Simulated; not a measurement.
# TaSi2: field gradients as cell or settings change

More tests of how the quadrupolar parameters of TaSi2 respond to changes of cell, atoms or settings. The cell is a COD entry. Its positions were relaxed in an earlier run. Planned: z stretched by -3 %, ions relaxed; z stretched by -2 %, ions relaxed; z stretched by -1 %, ions relaxed; z stretched by +1 %, ions relaxed.

Program: an electronic-structure code. Level of theory: DFT, PBE, plane-wave PAW, default files, scalar-relativistic, frozen cores. These are calculated values, not measurements.

### Step 1. The structure to begin with

The structure is hexagonal, space group P6_422 (No. 181). Conventional cell: a = 4.784 Å, b = 4.784 Å, c = 6.570 Å, α = 90.00°, β = 90.00°, γ = 120.00°. Ta (site symmetry 222) has 10 Si at 2.61 to 2.83 Å as nearest neighbours. Si (site symmetry 2) has 5 Si at 2.56 to 2.83 Å and 5 Ta at 2.61 to 2.83 Å as nearest neighbours.

As a file:

```cif
data_structure
_symmetry_space_group_name_H-M 'P 1'
_symmetry_Int_Tables_number 1
_cell_length_a 4.7839
_cell_length_b 4.7839
_cell_length_c 6.5700
_cell_angle_alpha 90.000
_cell_angle_beta 90.000
_cell_angle_gamma 120.000
_cell_volume 130.21
loop_
_atom_site_label
_atom_site_type_symbol
_atom_site_fract_x
_atom_site_fract_y
_atom_site_fract_z
_atom_site_occupancy
Ta1 Ta 0.50000 0.00000 0.00000 1
Ta2 Ta 0.50000 0.50000 0.66667 1
Ta3 Ta 0.00000 0.50000 0.33333 1
Si1 Si 0.15897 0.31794 0.00000 1
Si2 Si 0.84103 0.15897 0.66667 1
Si3 Si 0.68206 0.84103 0.33333 1
Si4 Si 0.84103 0.68206 0.00000 1
Si5 Si 0.15897 0.84103 0.66667 1
Si6 Si 0.31794 0.15897 0.33333 1
```

The earlier run gave: no gap over 0.1 eV on the mesh, largest force 0.007 eV/Å, pressure 2.5 GPa.

Site by site (atoms counted from 1):

| site | atoms | first shell | V_zz (10²¹ V/m²) | η | C_Q (MHz) |
| --- | --- | --- | --- | --- | --- |
| Ta | 1, 2, 3 | 10 Si at 2.61–2.83 Å, 4 Ta at 3.24 Å | 5.85 | 0.71 | 449 (¹⁸¹Ta) |
| Si | 4, 5, 6, 7, … | 5 Si at 2.56–2.83 Å, 5 Ta at 2.61–2.83 Å; also 2 Si at 3.16 Å | -2.70 | 0.50 | – |

C_Q = eQV_zz/h, which is 24.18 MHz for Q = 1 b and V_zz = 10²¹ V/m²; η = (V_xx − V_yy)/V_zz. Quadrupole moments are those of Pyykkö's year-2017 table. A dash under C_Q marks elements without a common quadrupolar isotope.

### Step 2. Z stretched by -3 %, ions relaxed

File input.yaml:

```yaml
crystal:
  lattice:
    - [4.7839004637, 0.0, 0.0]
    - [-2.3919502318, 4.1429793307, 0.0]
    - [0.0, 0.0, 6.3729]
  atoms:
    - { symbol: Ta, position: [0.5, 0.0, 0.0] }
    - { symbol: Ta, position: [0.5, 0.5, 0.6666666667] }
    - { symbol: Ta, position: [0.0, 0.5, 0.3333333333] }
    - { symbol: Si, position: [0.15897, 0.31794, 0.0] }
    - { symbol: Si, position: [0.84103, 0.15897, 0.6666666667] }
    - { symbol: Si, position: [0.68206, 0.84103, 0.3333333333] }
    - { symbol: Si, position: [0.84103, 0.68206, 0.0] }
    - { symbol: Si, position: [0.15897, 0.84103, 0.6666666667] }
    - { symbol: Si, position: [0.31794, 0.15897, 0.3333333333] }
kpoints:
  mp_grid: { grid: [11, 11, 7] }
scf:
  occupations: { method: fermi_dirac, width: 0.05 }
hamiltonian:
  xc: pbe
  pseudopotentials: { kind: paw, frozen_core: stored }
output:
  forces: true
  stress: true
  populations: true
  efg: { quadrupole_moments_barn: { Ta: 3.17 } }
relax:
  f_tol: 0.02
  max_steps: 60
```

Command:

```
> dft run input.yaml --threads 4 --pin off --max-ram 8192MiB --backend cpu --events-out ev --progress --plain --runs-dir out
```

The log of the run:

```text
Warning: output.stress: scf.convergence.dr2_threshold = 1e-7 eV (the SCF's general default) is looser than the 9e-10 eV advised for a printed stress (1e-10 eV for each atom of the cell: 9). What an SCF threshold leaves in a stress goes as its square root, and in the free energy as the threshold itself, and one threshold admits the most on a small cell: of the crystals measured, under no hybrid functional and no lock of the moments, on runs that ended without the residual-converged pass, on stresses that held no estimate of that error, the worst erred by over 100 MPa in a component at 1e-7 eV an atom and by under 5 at 1e-10. Every solve of this run answers to scf.convergence.dr2_threshold, and the tensor of one is reported: a single SCF on the reported geometry and on this run's grids (its basis.xc_grid and basis.ecutrho_ratio typed), with scf.convergence.dr2_threshold at 9e-10 eV or tighter, prints it and tightens no other solve. Else set scf.convergence.dr2_threshold to 9e-10 eV or tighter. The threshold is an SCF's pass mark: one that does not reach it within its budget of iterations ends unconverged, or closes short of it on a stop that the run arms, and scf.convergence.dr2_threshold's page says what that costs each kind of run
Warning: RAYON_NUM_THREADS=4 ignored (pool sized by the plan → 4); use --threads N
Ta: output.efg is read without spin–orbit coupling, which moves field gradients at and beside such atoms by some per cent and up to a factor of two; PAW files take it under magnetization.noncollinear and magnetization.spin_orbit
Engine: dft, x86_64-unknown-linux-gnu
Pseudopotentials: kind: paw
Pseudopotential: Ta, paw, valence charge 13, recommended cutoff 420 eV (normal), Ta.paw
Pseudopotential: Si, paw, valence charge 4, recommended cutoff 420 eV (normal), Si.paw
Functional definition: PBE
  parameter kappa = 0.804
  parameter beta = 0.06672455060314922
  exchange = pbe_x(kappa = kappa, mu = beta*pi^2/3)
  correlation = pbe_c(beta = beta)
Crystal: 9 atoms, lattice volume = 126.308 Å³
Basis set: ecut = 420 eV, 2451 PW (Γ), exchange–correlation on 64×64×90 points (8 copies of the dense FFT grid, shifted against one another)
Bands: 41, of which v1, the nominal top of the filled ones, is band 32 counted from 1 (31 counted from 0)
Symmetry: 12 space group operations
Space group: P6422 (ITA 181), of the structure as read, at distance tolerance 5.0e-5 Å
k-points: 64 of 847 (time reversal used)
Non-local potential: Ta, projectors of the file, l = 0: 3, l = 1: 2, l = 2: 2, l = 3: 1
Non-local potential: Si, projectors of the file, l = 0: 2, l = 1: 2, l = 2: 2
PAW form: soft (Blöchl's): semilocal exchange-correlation on the pseudo side does not see the compensation charge
PAW one-centre angular grid: Ta, 590 points (default); XC on 64 Gauss nodes
PAW one-centre angular grid: Si, 110 points (default); XC on 64 Gauss nodes
Initial density: superposition of atomic densities (neutral atoms: chi_scale 0, normalization atom), corrected by the library's trained network
Initial wavefunctions: pseudopotential atomic-orbital guess
Functional: x = pbe(κ = 0.804, μ = 0.2195149727645171), c = pbe(β = 0.06672455060314922)
SCF iter   1: F=—  HF=-33615.657190 eV  |F-HF|=—  |Δ(HF+E_count)|=         —  Δρ=4.16e-3  dr2=1.23e-2  ethr=1.77e-3  ⟨swp⟩=6.9  Hψ=12402  notcnv=0  defer=14
preconditioner: auto → Kerker (q_TF=auto, 2.430 Å⁻¹)  [metal: Δε(μ)=0.006 eV  Ē_g=7.547 eV  σ=0.050 eV  W_gap=0.03  n_scr=22 (ndim 8)  ℏωp=20.6 eV  f_vac=0.000  D(μ)=3.42/eV (n_scr^D=22)]
SCF iter   2: F=—  HF=-33615.658406 eV  |F-HF|=—  |Δ(HF+E_count)|=   1.22e-3  Δρ=2.38e-3  dr2=3.93e-3  ethr=1.95e-5  ⟨swp⟩=2.1  Hψ=3736  notcnv=0  defer=52
SCF iter   3: F=—  HF=-33615.659069 eV  |F-HF|=—  |Δ(HF+E_count)|=   6.64e-4  Δρ=4.21e-4  dr2=2.40e-4  ethr=6.24e-6  ⟨swp⟩=2.2  Hψ=3687  notcnv=0  defer=52
SCF iter   4: F=—  HF=-33615.659035 eV  |F-HF|=—  |Δ(HF+E_count)|=   3.47e-5  Δρ=1.03e-4  dr2=1.39e-5  ethr=3.81e-7  ⟨swp⟩=2.4  Hψ=3520  notcnv=0  defer=52
iter 5 did not close the SCF: its close was put off for the readings that it lacked (scf_convergence_deferred on its scf_iter line)
SCF iter   5: F=-33615.659034 eV  HF=-33615.659034 eV  |F-HF|=1.13e-7  |Δ(HF+E_count)|=   4.44e-7  Δρ=1.68e-5  dr2=3.63e-7  ethr=2.21e-8  ⟨swp⟩=2.1  Hψ=3646  notcnv=0  defer=52
SCF iter   6: F=-33615.659034 eV  HF=-33615.659034 eV  |F-HF|=4.68e-9  |Δ(HF+E_count)|=   3.21e-8  Δρ=2.71e-6  dr2=1.03e-8  ethr=5.76e-10  ⟨swp⟩=1.2  Hψ=6699  notcnv=0
SCF 1 converged in 6 iterations: F = -33615.659034 eV  dr2 = 1.03e-8
relax step   1: F+E_penalty+E_count = -33615.65903407 eV  Δ(F+E_penalty+E_count) = +0.000e0 eV  max|allowed force component| = 9.781e-2 eV/Å  Δτ_max = 0.0000 Å  (6 SCF iters, dr2 threshold 1.00e-5 eV, accepted)
Initial density: handed on by an earlier stage of this run
Initial wavefunctions: those handed on with the density
iter 1 solved again at ethr=7.75e-7 eV; its pass at ethr=3.10e-3 eV (dr2=4.88e-4 eV) is discarded
SCF iter   1: F=—  HF=-33615.661182 eV  |F-HF|=—  |Δ(HF+E_count)|=         —  Δρ=4.40e-4  dr2=5.03e-4  ethr=7.75e-7  ⟨swp⟩=2.1  Hψ=7938  notcnv=0  defer=149
preconditioner: auto → Kerker (q_TF=auto, 2.430 Å⁻¹)  [metal: Δε(μ)=0.004 eV  Ē_g=7.554 eV  σ=0.050 eV  W_gap=0.02  n_scr=22 (ndim 8)  ℏωp=20.6 eV  f_vac=0.000  D(μ)=3.35/eV (n_scr^D=22)]
SCF iter   2: F=—  HF=-33615.661101 eV  |F-HF|=—  |Δ(HF+E_count)|=   8.08e-5  Δρ=2.56e-4  dr2=1.63e-4  ethr=7.75e-7  ⟨swp⟩=1.1  Hψ=2483  notcnv=0  defer=149
SCF iter   3: F=—  HF=-33615.661056 eV  |F-HF|=—  |Δ(HF+E_count)|=   4.56e-5  Δρ=4.16e-5  dr2=5.17e-6  ethr=2.59e-7  ⟨swp⟩=2.0  Hψ=3531  notcnv=0  defer=149
SCF iter   4: F=-33615.661054 eV  HF=-33615.661054 eV  |F-HF|=3.65e-8  |Δ(HF+E_count)|=   1.38e-6  Δρ=1.17e-5  dr2=1.34e-7  ethr=9.49e-10  ⟨swp⟩=5.0  Hψ=9226  notcnv=0
SCF 2 converged in 4 iterations: F = -33615.661054 eV  dr2 = 1.34e-7
relax step   2: F+E_penalty+E_count = -33615.66105434 eV  Δ(F+E_penalty+E_count) = -2.020e-3 eV  max|allowed force component| = 1.081e-3 eV/Å  Δτ_max = 0.0069 Å  (4 SCF iters, dr2 threshold 5.98e-7 eV, accepted)
iter 1 solved again at ethr=2.20e-10 eV; its pass at ethr=3.10e-3 eV (dr2=1.38e-7 eV) is discarded
SCF iter   1: F=—  HF=-33615.661050 eV  |F-HF|=—  |Δ(HF+E_count)|=         —  Δρ=1.17e-5  dr2=1.39e-7  ethr=2.20e-10  ⟨swp⟩=1.0  Hψ=6786  notcnv=0  defer=149
preconditioner: auto → Kerker (q_TF=auto, 2.430 Å⁻¹)  [metal: Δε(μ)=0.005 eV  Ē_g=7.553 eV  σ=0.050 eV  W_gap=0.02  n_scr=22 (ndim 8)  ℏωp=20.6 eV  f_vac=0.000  D(μ)=3.36/eV (n_scr^D=22)]
SCF iter   2: F=-33615.661054 eV  HF=-33615.661054 eV  |F-HF|=1.38e-8  |Δ(HF+E_count)|=   4.42e-6  Δρ=7.44e-6  dr2=5.65e-8  ethr=1.59e-10  ⟨swp⟩=2.0  Hψ=8449  notcnv=0
SCF 3 converged in 2 iterations: F = -33615.661054 eV  dr2 = 5.65e-8
relax step   3: F+E_penalty+E_count = -33615.66105435 eV  Δ(F+E_penalty+E_count) = -1.286e-8 eV  max|allowed force component| = 1.085e-3 eV/Å  Δτ_max = 0.0000 Å  (2 SCF iters, accepted)
NSCF: frozen V_eff on 64 k-points
the band table was solved once a step of the walk had ended and its energy, with any forces and stress, was formed, with the checks that follow a solve (12427 applications of the Hamiltonian). They found nothing against the state; the energy, forces and stress were not computed again (output.eigenvalues in the input reference)
SCF converged after 2 iterations
Free energy (F): -33615.661054 eV
Harris-Foulkes:  -33615.661054 eV  (|F-HF|=1.38e-8)
Internal energy: -33615.634089 eV  (E = F + TS)
E sigma→0 (E₀):  -33615.647572 eV
Entropy (-TS):   -0.026965 eV (-2.996 meV/atom)
Fermi energy:    15.696507 eV
--- Per-component energies (eV) ---
  E_band       = -224.125757
  E_kinetic    = 1371.404767
  E_local      = -2290.737017  (includes V_loc(G=0)·N_el)
  E_nonlocal   = 199.021794
  E_hartree    = 883.711272
  E_xc         = -1001.942040
  E_vxc        = -913.420262  (∫ρ·V_xc dr)
  E_paw        = -28268.909682  (= ΣΔE_a)
  E_vpaw       = -357.816268  (= ΣTr[D̂ρ^β])
  E_aug_tail   = 0.000463  (compensation charges beyond the density's cutoff)
  E_ewald      = -4508.183647
  E_smearing   = -0.026965  (= −TS)
  E_closure    = 0.000000  (closes the sum)
  Σ components = -33615.661054   (vs F -33615.661054, Δ=0.00e0)
--- Forces (eV/Å), atoms counted from 1 ---
  atom   1  Ta     0.00000000     0.00000000    -0.00000000
  atom   2  Ta     0.00000000     0.00000000     0.00000000
  atom   3  Ta     0.00000000     0.00000000    -0.00000000
  atom   4  Si     0.00000000     0.00108548    -0.00000000
  atom   5  Si    -0.00094006     0.00054274     0.00000000
  atom   6  Si    -0.00094006    -0.00054274    -0.00000000
  atom   7  Si    -0.00000000    -0.00108548    -0.00000000
  atom   8  Si     0.00094006    -0.00054274     0.00000000
  atom   9  Si     0.00094006     0.00054274    -0.00000000
  max |Σ_I F_I| component: 4.53e-17 eV/Å
--- Stress (GPa, compression-positive) ---
        5.341983      -0.000000      -0.000000
       -0.000000       5.341983      -0.000000
       -0.000000      -0.000000      19.226847
  P = ⅓ Tr σ = 9.9703 GPa (99.703 kbar)
--- PAW observables at the nuclei: V_zz in 10²¹ V/m², potentials from the cell's mean, atoms counted from 1 ---
  atom   1  Ta V_zz =    +9.177076   η = 0.5809   by run symmetry: allowed   C_q = +703.4252 MHz
            electrostatic potential = -14495.917518 V   contact ρ = none
  atom   2  Ta V_zz =    +9.177076   η = 0.5809   by run symmetry: allowed   C_q = +703.4252 MHz
            electrostatic potential = -14495.917518 V   contact ρ = none
  atom   3  Ta V_zz =    +9.177076   η = 0.5809   by run symmetry: allowed   C_q = +703.4252 MHz
            electrostatic potential = -14495.917518 V   contact ρ = none
  atom   4  Si V_zz =    -3.254525   η = 0.3200   by run symmetry: allowed
            electrostatic potential = -1369.964386 V   contact ρ = none
  atom   5  Si V_zz =    -3.254525   η = 0.3200   by run symmetry: allowed
            electrostatic potential = -1369.964386 V   contact ρ = none
  atom   6  Si V_zz =    -3.254525   η = 0.3200   by run symmetry: allowed
            electrostatic potential = -1369.964386 V   contact ρ = none
  atom   7  Si V_zz =    -3.254525   η = 0.3200   by run symmetry: allowed
            electrostatic potential = -1369.964386 V   contact ρ = none
  atom   8  Si V_zz =    -3.254525   η = 0.3200   by run symmetry: allowed
            electrostatic potential = -1369.964386 V   contact ρ = none
  atom   9  Si V_zz =    -3.254525   η = 0.3200   by run symmetry: allowed
            electrostatic potential = -1369.964386 V   contact ρ = none
--- Band table (eV; the first three rows and the last of 64) ---
  k-point 0: bands = ["-51.8112", "-51.7925", "-51.7925", "-18.5498", "-18.5287", "-18.5287", "-18.4820", "-18.4820", "-18.3660", "-18.3476", "-18.3475", "-18.3475", "2.0930", "5.6209", "5.6209", "8.9234", "9.5311", "9.5311", "9.7269", "9.7269", "10.7399", "11.9168", "11.9168", "12.3160", "12.9786", "12.9786", "13.0672", "13.4110", "13.4110", "13.4226", "13.4226", "14.1579", "16.5824", "18.6354", "18.6354", "19.1993", "19.3736", "19.5919", "19.6687", "19.6687", "20.1027"]
  k-point 1: bands = ["-51.8107", "-51.7959", "-51.7896", "-18.5534", "-18.5457", "-18.4981", "-18.4864", "-18.4803", "-18.3676", "-18.3658", "-18.3535", "-18.3289", "2.1791", "4.8293", "6.4040", "8.9973", "9.2754", "9.6034", "9.8229", "10.0820", "10.7136", "11.1536", "11.7150", "12.0591", "12.8316", "13.0708", "13.1732", "13.4028", "13.4712", "13.6835", "14.1069", "14.1075", "16.8889", "18.1504", "18.9205", "19.0338", "19.2266", "19.4943", "19.7446", "19.8584", "20.0140"]
  k-point 2: bands = ["-51.8090", "-51.7996", "-51.7876", "-18.5707", "-18.5342", "-18.4905", "-18.4855", "-18.4640", "-18.3780", "-18.3719", "-18.3707", "-18.3144", "2.4343", "4.0757", "7.1400", "9.0885", "9.2126", "9.6832", "10.0489", "10.1074", "10.6388", "10.8667", "11.0960", "11.4984", "12.7789", "13.0461", "13.3414", "13.4410", "13.5830", "13.6712", "13.9928", "15.3547", "17.4559", "18.1481", "18.6297", "19.0916", "19.1693", "19.2971", "19.5955", "19.6838", "19.8479"]
  k-point 63: bands = ["-51.8047", "-51.7969", "-51.7944", "-18.5895", "-18.5657", "-18.5468", "-18.4611", "-18.4413", "-18.3980", "-18.3537", "-18.3333", "-18.3170", "4.7776", "5.1877", "5.6494", "6.3545", "6.9132", "7.8663", "10.0883", "10.5887", "11.0715", "11.6696", "12.6704", "12.7882", "13.0221", "13.1763", "13.2599", "13.2945", "14.5389", "14.9278", "15.4909", "15.5798", "16.8141", "17.3638", "17.5131", "18.0515", "18.3115", "18.5941", "19.0575", "19.2923", "19.3677"]
--- Relaxed structure (3 steps of the walk, 3 accepted, 0 SCFs on fresh bases) ---
  F+E_penalty+E_count = -33615.66105435 eV   max|allowed force component| = 1.085e-3 eV/Å
  atoms:
    - { symbol: Ta, position: [0.5, 4.6523778351370564e-20, 2.0706721674569848e-35] }
    - { symbol: Ta, position: [0.5, 0.5, 0.6666666666666666] }
    - { symbol: Ta, position: [0.0, 0.5, 0.3333333333333333] }
    - { symbol: Si, position: [0.15813283998493938, 0.31626567996987875, -4.4771290107178025e-36] }
    - { symbol: Si, position: [0.8418671600150608, 0.15813283998493935, 0.6666666666666666] }
    - { symbol: Si, position: [0.6837343200301214, 0.8418671600150608, 0.3333333333333333] }
    - { symbol: Si, position: [0.8418671600150607, 0.6837343200301212, 2.0706721674569848e-35] }
    - { symbol: Si, position: [0.15813283998493938, 0.8418671600150607, 0.6666666666666666] }
    - { symbol: Si, position: [0.31626567996987875, 0.15813283998493935, 0.3333333333333333] }
--- Löwdin populations: 9 sites ---
  site symbol       q [e]
     0     Ta     12.8909
     1     Ta     12.8909
     2     Ta     12.8909
     3     Si      3.9501
     4     Si      3.9501
     5     Si      3.9501
     6     Si      3.9501
     7     Si      3.9501
     8     Si      3.9501
  spilling = 0.009947 (of n_electrons = 63.000000)
```

It took 22 s on 4 threads of Intel Xeon Platinum 8259CL at 2.50GHz (Skylake/Cascade Lake), shared host; peak memory 0.71 GiB.

Relaxation path:

| step | energy change (eV) | largest force component (eV/Å) |
| --- | --- | --- |
| 1 | 0.0000 | 0.098 |
| 2 | -0.0020 | 0.001 |
| 3 | -0.0020 | 0.001 |

Atom 5 and its like (Si) moved farthest, 0.007 Å; the mean move was 0.005 Å.

State: no gap over 0.1 eV on the mesh, largest force 0.001 eV/Å, pressure 10.0 GPa.

The printed gradients, by site:

```tsv
site	atoms	first shell	V_zz (10²¹ V/m²)	η	C_Q (MHz)
Ta	1, 2, 3	10 Si at 2.55–2.83 Å, 4 Ta at 3.20 Å	9.18	0.58	703 (¹⁸¹Ta)
Si	4, 5, 6, 7, …	2 Si at 2.50 Å, 5 Ta at 2.55–2.83 Å; also 3 Si at 2.62–2.84 Å	-3.25	0.32	–
```

Direction of the V_zz axis (Cartesian unit vector):

| site | atom | x | y | z |
| --- | --- | --- | --- | --- |
| Ta | 1 | 0.00 | 1.00 | 0.00 |
| Si | 4 | -0.56 | 0.00 | 0.83 |

[end of part 1 of 4]
